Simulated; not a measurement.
**AlN with one O guest: a line through a two-coordinate scan**

How does the energy of AlN with one O guest (13 atoms in the cell, cell charge −2) vary with place of O13 along a2, at place of O13 along a1 = 0.5?

Computed with an electronic-structure code (DFT LDA, scalar-relativistic, plane waves, PAW, unless a step's input says otherwise).

34 further runs of the same task are left out: 34 set aside as unsound or not needed.

### Step 1. Starting point

The structure is hexagonal, space group P6_3mc (No. 186). The conventional cell has a = 3.089 Å, b = 3.089 Å, c = 4.943 Å, α = 90.00°, β = 90.00°, γ = 120.00°. Al (site symmetry 3m) is surrounded by 4 N at 1.88 to 1.89 Å. Around N (site symmetry 3m) lie 4 Al at 1.88 to 1.89 Å.

Coordinates:

```
CELL_PARAMETERS angstrom
3.08866 0.00000 0.00000
-1.54433 2.67486 0.00000
0.00000 0.00000 4.94303
ATOMIC_POSITIONS crystal
Al 0.33333 0.66667 0.00151
Al 0.66667 0.33333 0.50151
N 0.33333 0.66667 0.38349
N 0.66667 0.33333 0.88349
```

It is the result of an earlier relaxation at this level (volume 10.21 Å³/atom; gap on the mesh: 4.42 eV).

### Step 2. Plan of the line

Atoms count from 1 in the order of the input.

A guest moved over a lattice plane through the rigid host; the plane is (1 0 0) of the conventional cell, half-way across the widest gap between atomic layers, origin above Al4.

The axes are (1) place of O13 along a1: 10 values from 0.0 to 0.9, periodic; (2) place of O13 along a2: 10 values from 0.0 to 0.9, periodic.

Nothing else is relaxed (host rigid, guest held in the plane). Points are written as (first, second).

The two vectors of the plane (Å): (1.544, -2.675, 0.000); (0.000, 0.000, -4.943).

### Step 3. Point (5/10, 0/10) of the map's two axes

input.yaml reads:

```yaml
crystal:
  lattice:
    - [-4.6329859423, -2.6748556809, 0.0]
    - [-4.6329859423, 2.6748556809, 0.0]
    - [-3.0886572949, 0.0, -4.9430255845]
  atoms:
    - { symbol: Al, position: [0.3338353479, 0.0005020146, 0.9984939562] }
    - { symbol: Al, position: [0.0005020146, 0.6671686813, 0.9984939562] }
    - { symbol: Al, position: [0.6671686813, 0.3338353479, 0.9984939562] }
    - { symbol: Al, position: [0.5005020146, 0.8338353479, 0.4984939562] }
    - { symbol: Al, position: [0.1671686813, 0.5005020146, 0.4984939562] }
    - { symbol: Al, position: [0.8338353479, 0.1671686813, 0.4984939562] }
    - { symbol: "N", position: [0.4611646521, 0.1278313187, 0.6165060438] }
    - { symbol: "N", position: [0.1278313187, 0.7944979854, 0.6165060438] }
    - { symbol: "N", position: [0.7944979854, 0.4611646521, 0.6165060438] }
    - { symbol: "N", position: [0.6278313187, 0.9611646521, 0.1165060438] }
    - { symbol: "N", position: [0.2944979854, 0.6278313187, 0.1165060438] }
    - { symbol: "N", position: [0.9611646521, 0.2944979854, 0.1165060438] }
    - { symbol: O, position: [0.5004442021, 0.5005020146, 0.4984939562] }
total_charge: -2
basis:
  ecutwfc: 420
kpoints:
  mp_grid: { grid: [6, 6, 4] }
hamiltonian:
  xc: lda
  pseudopotentials: { kind: paw, paw: { folder: soft_1 } }
scf:
  occupations: { method: gaussian, width: 0.05 }
output:
  forces: true
  stress: true
  eigenvalues: true
  write_density: true
  write_potential: true
  elf: true
  volumetric_format: npy
```

Started as:

```bash
$ dft run input.yaml --threads 4 --pin off --max-ram 8192MiB --backend cpu --events-out ev --progress --plain --runs-dir out
```

What it wrote:

```text
Warning: <dir> the record states the generating functional pbe (its physics header spells it `PBE`), which answers neither for hamiltonian.xc's functional nor for the lda family's — results may be inconsistent (PPs are generated against a specific XC)
Warning: <dir> the record states the generating functional pbe (its physics header spells it `PBE`), which answers neither for hamiltonian.xc's functional nor for the lda family's — results may be inconsistent (PPs are generated against a specific XC)
Warning: <dir> the record states the generating functional pbe (its physics header spells it `PBE`), which answers neither for hamiltonian.xc's functional nor for the lda family's — results may be inconsistent (PPs are generated against a specific XC)
Warning: RAYON_NUM_THREADS=4 ignored (pool sized by the plan → 4); use --threads N
Engine: dft, x86_64-unknown-linux-gnu
Pseudopotentials: kind: paw
Pseudopotential: Al, paw, valence charge 3, recommended cutoff 420 eV (normal), <dir>
Pseudopotential: N, paw, valence charge 5, recommended cutoff 420 eV (normal), <dir>
Pseudopotential: O, paw, valence charge 6, recommended cutoff 420 eV (normal), <dir>
Functional definition: SPW92
  exchange = slater_x
  correlation = pw_c
Crystal: 13 atoms, lattice volume = 122.514 Å³
Basis set: ecut = 420 eV, 2375 PW (Γ)
Bands: 41, of which v1, the nominal top of the filled ones, is band 28 counted from 1 (27 counted from 0)
Symmetry: 1 space group operations
Space group: P1 (ITA 1), of the structure as read, at distance tolerance 5.0e-5 Å
k-points: 76 of 144 (time reversal used)
Non-local potential: Al, projectors of the file, l = 0: 2, l = 1: 2, l = 2: 1
Non-local potential: N, projectors of the file, l = 0: 2, l = 1: 2, l = 2: 1
Non-local potential: O, projectors of the file, l = 0: 2, l = 1: 2, l = 2: 1
PAW form: soft (Blöchl's): semilocal exchange-correlation on the pseudo side does not see the compensation charge
PAW frozen core: Al, regenerated for the run's functional, and the local potential with it (the file was generated under x = pbe(κ = 0.804, μ = 0.2195149727645171), c = pbe(β = 0.06672455060314922))
PAW frozen core: N, regenerated for the run's functional, and the local potential with it (the file was generated under x = pbe(κ = 0.804, μ = 0.2195149727645171), c = pbe(β = 0.06672455060314922))
PAW frozen core: O, regenerated for the run's functional, and the local potential with it (the file was generated under x = pbe(κ = 0.804, μ = 0.2195149727645171), c = pbe(β = 0.06672455060314922))
PAW one-centre angular grid: Al, 110 points (default); XC on 64 Gauss nodes
PAW one-centre angular grid: N, 110 points (default); XC on 64 Gauss nodes
PAW one-centre angular grid: O, 110 points (default); XC on 64 Gauss nodes
Initial density: superposition of atomic densities (chi_scale 0.1, normalization cell, long waves kept (reshape's long-wave potential 0.10 eV rms))
Initial wavefunctions: pseudopotential atomic-orbital guess
Functional: x = slater, c = lda
SCF iter   1: F=—  HF=-5871.110275 eV  |F-HF|=—  |Δ(HF+E_count)|=         —  Δρ=1.07e-1  dr2=1.61e1  ethr=3.10e-3  ⟨swp⟩=6.6  Hψ=14962  notcnv=0  defer=54
preconditioner: auto → Resta (q_TF=auto, 2.395 Å⁻¹)  ε∞=4.2  [insulator: Δε(μ)=1.060 eV  Ē_g=13.959 eV  σ=0.050 eV  W_gap=1.00  n_scr=26 (ndim 8)  ℏωp=25.1 eV  f_vac=0.000  D(μ)=0.00/eV (n_scr^D=0)  ε∞_Penn≈4.2]
SCF iter   2: F=—  HF=-5866.239445 eV  |F-HF|=—  |Δ(HF+E_count)|=    4.87e0  Δρ=4.29e-2  dr2=1.41e0  ethr=3.10e-3  ⟨swp⟩=3.0  Hψ=6465  notcnv=0  defer=620
SCF iter   3: F=—  HF=-5865.790340 eV  |F-HF|=—  |Δ(HF+E_count)|=   4.49e-1  Δρ=1.95e-2  dr2=3.27e-1  ethr=2.51e-3  ⟨swp⟩=1.9  Hψ=3863  notcnv=0  defer=620
SCF iter   4: F=—  HF=-5865.687431 eV  |F-HF|=—  |Δ(HF+E_count)|=   1.03e-1  Δρ=4.24e-3  dr2=1.75e-2  ethr=5.83e-4  ⟨swp⟩=3.0  Hψ=4517  notcnv=0  defer=620
SCF iter   5: F=—  HF=-5865.683745 eV  |F-HF|=—  |Δ(HF+E_count)|=   3.69e-3  Δρ=1.35e-3  dr2=1.44e-3  ethr=3.12e-5  ⟨swp⟩=2.0  Hψ=5053  notcnv=0  defer=620
SCF iter   6: F=—  HF=-5865.683678 eV  |F-HF|=—  |Δ(HF+E_count)|=   6.66e-5  Δρ=4.22e-4  dr2=2.49e-4  ethr=2.56e-6  ⟨swp⟩=2.0  Hψ=5388  notcnv=0  defer=620
SCF iter   7: F=—  HF=-5865.683638 eV  |F-HF|=—  |Δ(HF+E_count)|=   3.98e-5  Δρ=1.14e-4  dr2=1.48e-5  ethr=4.44e-7  ⟨swp⟩=2.2  Hψ=3867  notcnv=0  defer=620
SCF iter   8: F=—  HF=-5865.683636 eV  |F-HF|=—  |Δ(HF+E_count)|=   2.87e-6  Δρ=2.56e-5  dr2=8.39e-7  ethr=2.64e-8  ⟨swp⟩=2.3  Hψ=4338  notcnv=0  defer=620
SCF iter   9: F=-5865.683635 eV  HF=-5865.683635 eV  |F-HF|=7.17e-9  |Δ(HF+E_count)|=   1.29e-7  Δρ=3.98e-6  dr2=1.86e-8  ethr=1.79e-10  ⟨swp⟩=16.2  Hψ=22809  notcnv=0
SCF 1 converged in 9 iterations: F = -5865.683635 eV  dr2 = 1.86e-8
SCF converged after 9 iterations
Free energy (F): -5865.683635 eV
Harris-Foulkes:  -5865.683635 eV  (|F-HF|=7.17e-9)
Internal energy: -5865.683635 eV  (E = F + TS)
E sigma→0 (E₀):  -5865.683635 eV
Fermi energy:    11.579023 eV
--- Per-component energies (eV) ---
  E_band       = 149.304624
  E_kinetic    = 1169.003773
  E_local      = -1735.997531  (includes V_loc(G=0)·N_el)
  E_nonlocal   = 345.900655
  E_hartree    = 671.014467
  E_xc         = -686.913137
  E_vxc        = -767.146225  (∫ρ·V_xc dr)
  E_paw        = -3545.679893  (= ΣΔE_a)
  E_vpaw       = -204.488826  (= ΣTr[D̂ρ^β])
  E_aug_tail   = 0.005767  (compensation charges beyond the density's cutoff)
  E_ewald      = -2083.929221
  E_core_change = 0.911485  (= ΣΔE_core)
  E_smearing   = -0.000000  (= −TS)
  E_closure    = -0.000000  (closes the sum)
  E_deformation_potential = -36.742497  (in the stress; not in F)
  Σ components = -5865.683635   (vs F -5865.683635, Δ=0.00e0)
--- Forces (eV/Å), atoms counted from 1 ---
  atom   1  Al     0.25890947    -0.32353969     1.16307571
  atom   2  Al     0.15021093     0.38585004     1.16320005
  atom   3  Al    -0.40895403    -0.06220490     1.16250158
  atom   4  Al     1.33819633    -0.73738711    -0.76311990
  atom   5  Al    -1.30340964    -0.78770342    -0.76263812
  atom   6  Al    -0.03033658     1.52765815    -0.76318138
  atom   7  N      7.58854160    -4.47472153    -3.03694264
  atom   8  N      0.07962589     8.80918503    -3.03682162
  atom   9  N     -7.66235295    -4.33109623    -3.03302332
  atom  10  N     -0.90075873     0.78487084     0.45069958
  atom  11  N      1.13072753     0.38778866     0.45129517
  atom  12  N     -0.22916722    -1.17228989     0.45128884
  atom  13  O     -0.01123560    -0.00640961     6.55364114
  max |Σ_I F_I| component: 2.49e-5 eV/Å
--- Stress (GPa, compression-positive) ---
       16.332670      -0.006200      -0.005301
       -0.006200      16.339264      -0.002855
       -0.005301      -0.002856      -5.745339
  P = ⅓ Tr σ = 8.9755 GPa (89.755 kbar)
--- Band table (eV; the first three rows and the last of 76) ---
  k-point 0: bands = ["-9.6834", "-6.8000", "-5.3383", "-5.3382", "-4.6697", "-4.6693", "-4.1336", "1.2489", "1.8608", "1.8610", "2.5070", "2.5071", "2.6564", "3.0916", "4.1710", "5.5906", "5.5911", "6.3471", "6.4261", "6.4261", "6.4894", "6.4895", "7.2728", "7.2733", "7.7397", "9.6251", "10.3933", "10.3968", "12.0365", "13.5926", "14.5532", "14.8876", "15.3822", "15.5086", "15.5087", "16.2350", "16.2355", "17.4078", "18.8166", "18.8168", "19.2016"]
  k-point 1: bands = ["-9.6009", "-6.9534", "-5.3765", "-5.3277", "-4.7163", "-4.6545", "-4.2484", "1.8526", "1.9777", "2.0222", "2.6687", "2.8113", "2.9846", "3.0989", "4.6088", "4.8710", "5.0256", "5.6055", "6.2021", "6.4380", "6.4818", "6.5275", "7.0834", "7.2333", "7.2417", "9.6821", "10.3142", "10.4968", "12.6555", "13.2259", "14.5684", "15.0280", "15.2855", "15.4852", "15.9031", "16.7670", "17.2024", "17.2687", "18.5658", "18.6145", "19.0276"]
  k-point 2: bands = ["-9.5089", "-7.1174", "-5.3665", "-5.3663", "-4.7018", "-4.7014", "-4.3440", "2.2807", "2.2810", "2.4284", "2.9522", "2.9523", "3.1885", "3.5390", "4.1367", "4.7764", "5.0104", "5.0106", "5.7220", "5.7221", "6.5234", "6.5235", "6.6790", "7.1212", "7.1220", "9.7204", "10.4428", "10.4463", "12.5848", "13.5897", "14.4877", "15.0108", "15.6221", "16.3893", "16.3893", "16.9282", "16.9285", "17.2115", "18.0064", "18.4418", "18.4418"]
  k-point 75: bands = ["-9.4063", "-6.7061", "-6.1010", "-5.5494", "-4.9957", "-4.9055", "-3.4483", "1.1993", "1.9402", "2.2367", "2.6946", "3.3874", "3.6565", "4.1668", "4.4946", "4.8822", "5.4100", "5.5454", "5.6627", "6.0449", "6.2849", "6.5114", "6.8008", "6.9492", "7.2299", "9.8095", "10.2670", "11.0535", "12.6528", "13.2923", "14.1813", "14.3289", "14.8562", "15.9198", "16.3193", "16.4795", "16.9165", "17.1751", "17.3214", "18.3840", "18.6979"]
```

Wall time 12 s (4 threads of Intel Xeon Platinum 8259CL at 2.50GHz (Skylake/Cascade Lake), shared host); peak memory 0.64 GiB.

The maps below are laid out on this run's own conventional cell (a, b, c = 5.350, 5.350, 14.829 Å).

Density in a lattice plane of the grid's cell (edges 5.35 and 14.83 Å, at 0.000 of the third edge), which holds Al and N and O.

Ten even steps from '0' (0.05 e/Å³) to '9' (8.77 e/Å³):
```
00000000
00120000
00230000
00000000
00000100
00000320
00000000
00000000
10230000
91110002
10000000
00000210
00000320
00000000
00010000
00240000
00000000
00000000
00000320
00000110
```
Columns run along the first of these edges and rows up along the second, over one cell in 8 and 20 even steps from the bottom left corner. Atoms in the plane (fractional): Al at (0.33, 1.00), Al at (0.33, 0.33), Al at (0.33, 0.67), Al at (0.67, 0.17), Al at (0.67, 0.50), Al at (0.67, 0.83), N at (0.33, 0.87), N at (0.33, 0.21), N at (0.33, 0.54), N at (0.67, 0.04), N at (0.67, 0.37), N at (0.67, 0.71), O at (1.00, 0.50).

ELF in the same plane.

Ten even steps from ' ' (0.00) to '@' (0.87):
```
  ..**##::......
  ==%%##%%..::..
  ++%%##@@    ::
  ::++++........
    ....**@@@@--
  ..    @@--##++
  ..    ++####--
  ..@@@@++..    
@@::%%--@@::  ==
::**##%%@@    @@
%%==  ::::##--++
    ....%%%%%%::
  ..    @@**%%++
  ......--++==..
  --@@@@**......
  ++##--@@    ..
  --%%%%==    ..
    ..  --@@%%::
  ......@@==##++
  ..  ..@@@@@@==
```
Columns run along the first of these edges and rows up along the second, over one cell in 8 and 20 even steps from the bottom left corner. Atoms in the plane (fractional): Al at (0.33, 1.00), Al at (0.33, 0.33), Al at (0.33, 0.67), Al at (0.67, 0.17), Al at (0.67, 0.50), Al at (0.67, 0.83), N at (0.33, 0.87), N at (0.33, 0.21), N at (0.33, 0.54), N at (0.67, 0.04), N at (0.67, 0.37), N at (0.67, 0.71), O at (1.00, 0.50).

Both are smooth fields of the valence electrons: close to the nuclei they are not physical.

Outside the cores ELF peaks at 0.89 on the N–Al line, 0.7 Å from N; 0.88 on the Al–N line, 0.9 Å from Al; 0.87 on the O–Al line, 0.7 Å from O.

### Step 4. Point (5/10, 1/10) of the map's two axes

Edit input.yaml of step 3 so:

```diff
@@ -18,3 +18,3 @@
     - { symbol: "N", position: [0.9611646521, 0.2944979854, 0.1165060438] }
-    - { symbol: O, position: [0.5004442021, 0.5005020146, 0.4984939562] }
+    - { symbol: O, position: [0.4671108688, 0.4671686813, 0.5984939562] }
 total_charge: -2
```

Started as:

```bash
$ dft run input.yaml --threads 4 --pin off --max-ram 8192MiB --backend cpu --events-out ev --progress --plain --runs-dir out
```

What it wrote (excerpt; [...] marks lines left out):

```text
Warning: <dir> the record states the generating functional pbe (its physics header spells it `PBE`), which answers neither for hamiltonian.xc's functional nor for the lda family's — results may be inconsistent (PPs are generated against a specific XC)
[...]
Warning: RAYON_NUM_THREADS=4 ignored (pool sized by the plan → 4); use --threads N
[...]
[... 5 set-up lines as earlier in the session ...]
[...]
Crystal: 13 atoms, lattice volume = 122.514 Å³
Basis set: ecut = 420 eV, 2375 PW (Γ)
Bands: 41, of which v1, the nominal top of the filled ones, is band 28 counted from 1 (27 counted from 0)
[... 2 set-up lines as earlier in the session ...]
k-points: 76 of 144 (time reversal used)
[...]
SCF iter   8: F=-5863.040442 eV  HF=-5863.040442 eV  |F-HF|=1.35e-8  |Δ(HF+E_count)|=   1.41e-7  Δρ=3.59e-6  dr2=2.21e-8  ethr=1.79e-10  ⟨swp⟩=17.1  Hψ=23143  notcnv=0
[...]
SCF converged after 8 iterations
Free energy (F): -5863.040442 eV
[...]
E sigma→0 (E₀):  -5863.040035 eV
Entropy (-TS):   -0.000814 eV (-0.063 meV/atom)
Fermi energy:    12.367587 eV
[...]
--- Forces (eV/Å), atoms counted from 1 ---
  atom   1  Al     0.04538346    -0.04748357     1.66880793
  atom   2  Al     0.01813314     0.06302207     1.66857453
  atom   3  Al    -0.06328929    -0.01536251     1.66833345
  atom   4  Al     1.04862249    -0.57319515    -1.47755878
  atom   5  Al    -1.01800606    -0.62065419    -1.47702436
  atom   6  Al    -0.02875504     1.19477975    -1.47739174
  atom   7  N      9.88845564    -5.73069999    -0.91918011
  atom   8  N      0.01640834    11.42792385    -0.91856075
[...]
--- Stress (GPa, compression-positive) ---
       28.968404      -0.012284       0.000320
       -0.012284      28.981731       0.000521
        0.000320       0.000520     -20.355314
  P = ⅓ Tr σ = 12.5316 GPa (125.316 kbar)
--- Band table (eV; the first three rows and the last of 76) ---
[...]
```

Wall time 11 s (4 threads of Intel Xeon Platinum 8259CL at 2.50GHz (Skylake/Cascade Lake), shared host); peak memory 0.65 GiB.

The maps below are laid out on this run's own conventional cell (a, b, c = 5.350, 5.350, 14.829 Å).

Density in a lattice plane of the grid's cell (edges 5.35 and 14.83 Å, at 0.000 of the third edge), which holds Al and N and O.

Ten even steps from '0' (0.05 e/Å³) to '9' (6.69 e/Å³):
```
00000000
00230000
00240000
00000000
00000110
00001530
00000000
00000000
91341001
41120001
00000000
00000320
00000420
00000000
00110000
00351000
00000000
00000000
00000530
00000210
```
Columns run along the first of these edges and rows up along the second, over one cell in 8 and 20 even steps from the bottom left corner. Atoms in the plane (fractional): Al at (0.33, 1.00), Al at (0.33, 0.33), Al at (0.33, 0.67), Al at (0.67, 0.17), Al at (0.67, 0.50), Al at (0.67, 0.83), N at (0.33, 0.87), N at (0.33, 0.21), N at (0.33, 0.54), N at (0.67, 0.04), N at (0.67, 0.37), N at (0.67, 0.71), O at (1.00, 0.53).

ELF in the same plane.

Ten even steps from ' ' (0.00) to '@' (0.87):
```
  ..**##::......
  --%%%%##..::..
..++%%##@@    ::
  ::++++::......
    ....**@@@@--
  ..    @@--##++
  ..    ++####::
##..%%@@==..  ::
**++%%--@@::..@@
%%==%%%%@@    @@
::  ..::::##++..
    ....%%%%@@==
  ..    @@**%%++
  ......::====..
  --@@@@++......
  ++##==@@  ..::
..--##%%++    ..
    ....--@@%%::
  ......@@==##++
  ..  ..@@@@@@==
```
Columns run along the first of these edges and rows up along the second, over one cell in 8 and 20 even steps from the bottom left corner. Atoms in the plane (fractional): Al at (0.33, 1.00), Al at (0.33, 0.33), Al at (0.33, 0.67), Al at (0.67, 0.17), Al at (0.67, 0.50), Al at (0.67, 0.83), N at (0.33, 0.87), N at (0.33, 0.21), N at (0.33, 0.54), N at (0.67, 0.04), N at (0.67, 0.37), N at (0.67, 0.71), O at (1.00, 0.53).

Both are smooth fields of the valence electrons: close to the nuclei they are not physical.

Maxima of ELF outside the ion cores: 0.89 on the N–Al line, 0.7 Å from N; 0.87 on the O–Al line, 0.7 Å from O; 0.87 in the shell around O, 0.6 Å from O.

### Step 5. The run at (5/10, 2/10) of the map's two axes

Edit input.yaml of step 4 so:

```diff
@@ -18,3 +18,3 @@
     - { symbol: "N", position: [0.9611646521, 0.2944979854, 0.1165060438] }
-    - { symbol: O, position: [0.4671108688, 0.4671686813, 0.5984939562] }
+    - { symbol: O, position: [0.4337775354, 0.4338353479, 0.6984939562] }
 total_charge: -2
```

Started as:

```bash
$ dft run input.yaml --threads 4 --pin off --max-ram 8192MiB --backend cpu --events-out ev --progress --plain --runs-dir out
```

What it wrote (excerpt; [...] marks lines left out):

```text
[...]
SCF converged after 8 iterations
Free energy (F): -5863.892447 eV
[...]
E sigma→0 (E₀):  -5863.892234 eV
Entropy (-TS):   -0.000425 eV (-0.033 meV/atom)
Fermi energy:    12.082613 eV
[...]
--- Forces (eV/Å), atoms counted from 1 ---
  atom   1  Al    -1.13522197     0.61862776     1.74764031
  atom   2  Al     0.03207178    -1.29235040     1.74767666
  atom   3  Al     1.10308266     0.67363746     1.74715394
  atom   4  Al     1.27953991    -0.79939947    -1.62419557
  atom   5  Al    -1.33183225    -0.70828952    -1.62475365
  atom   6  Al     0.05274921     1.50787510    -1.62409875
  atom   7  N      8.54949271    -4.86956616     2.30672834
  atom   8  N     -0.05963158     9.83809524     2.30668461
[...]
--- Stress (GPa, compression-positive) ---
       19.620325      -0.015683       0.004540
       -0.015683      19.637890       0.002213
        0.004540       0.002212     -15.251610
  P = ⅓ Tr σ = 8.0022 GPa (80.022 kbar)
--- Band table (eV; the first three rows and the last of 76) ---
[...]
```

Wall time 11 s (4 threads of Intel Xeon Platinum 8259CL at 2.50GHz (Skylake/Cascade Lake), shared host); peak memory 0.65 GiB.

### Step 6. Grid point (5/10, 3/10) of the map's two axes

Edit input.yaml of step 5 so:

```diff
@@ -18,3 +18,3 @@
     - { symbol: "N", position: [0.9611646521, 0.2944979854, 0.1165060438] }
-    - { symbol: O, position: [0.4337775354, 0.4338353479, 0.6984939562] }
+    - { symbol: O, position: [0.4004442021, 0.4005020146, 0.7984939562] }
 total_charge: -2
@@ -33,5 +33 @@
   eigenvalues: true
-  write_density: true
-  write_potential: true
-  elf: true
-  volumetric_format: npy
```

Started as:

```bash
$ dft run input.yaml --threads 4 --pin off --max-ram 8192MiB --backend cpu --events-out ev --progress --plain --runs-dir out
```

What it wrote (excerpt; [...] marks lines left out):

```text
[...]
SCF converged after 8 iterations
Free energy (F): -5867.059739 eV
[...]
E sigma→0 (E₀):  -5867.059739 eV
Fermi energy:    11.380361 eV
[...]
--- Forces (eV/Å), atoms counted from 1 ---
  atom   1  Al    -2.33605217     1.32835892     1.37188163
  atom   2  Al     0.01820485    -2.68721776     1.37202628
  atom   3  Al     2.31787609     1.35880574     1.37121520
  atom   4  Al     0.93095651    -0.69319311    -0.78623921
  atom   5  Al    -1.06677818    -0.45994506    -0.78731398
  atom   6  Al     0.13553640     1.15295527    -0.78613364
  atom   7  N      5.21690768    -2.87439459     2.88686052
  atom   8  N     -0.12065262     5.95499145     2.88695465
[...]
--- Stress (GPa, compression-positive) ---
        3.278938      -0.008594       0.002636
       -0.008594       3.288148       0.001336
        0.002636       0.001336       1.086788
  P = ⅓ Tr σ = 2.5513 GPa (25.513 kbar)
--- Band table (eV; the first three rows and the last of 76) ---
[...]
```

Run time: 7.8 s. Hardware: 4 threads of Intel Xeon Platinum 8259CL at 2.50GHz (Skylake/Cascade Lake), shared host; peak memory 0.62 GiB.

[end of part 1 of 2]
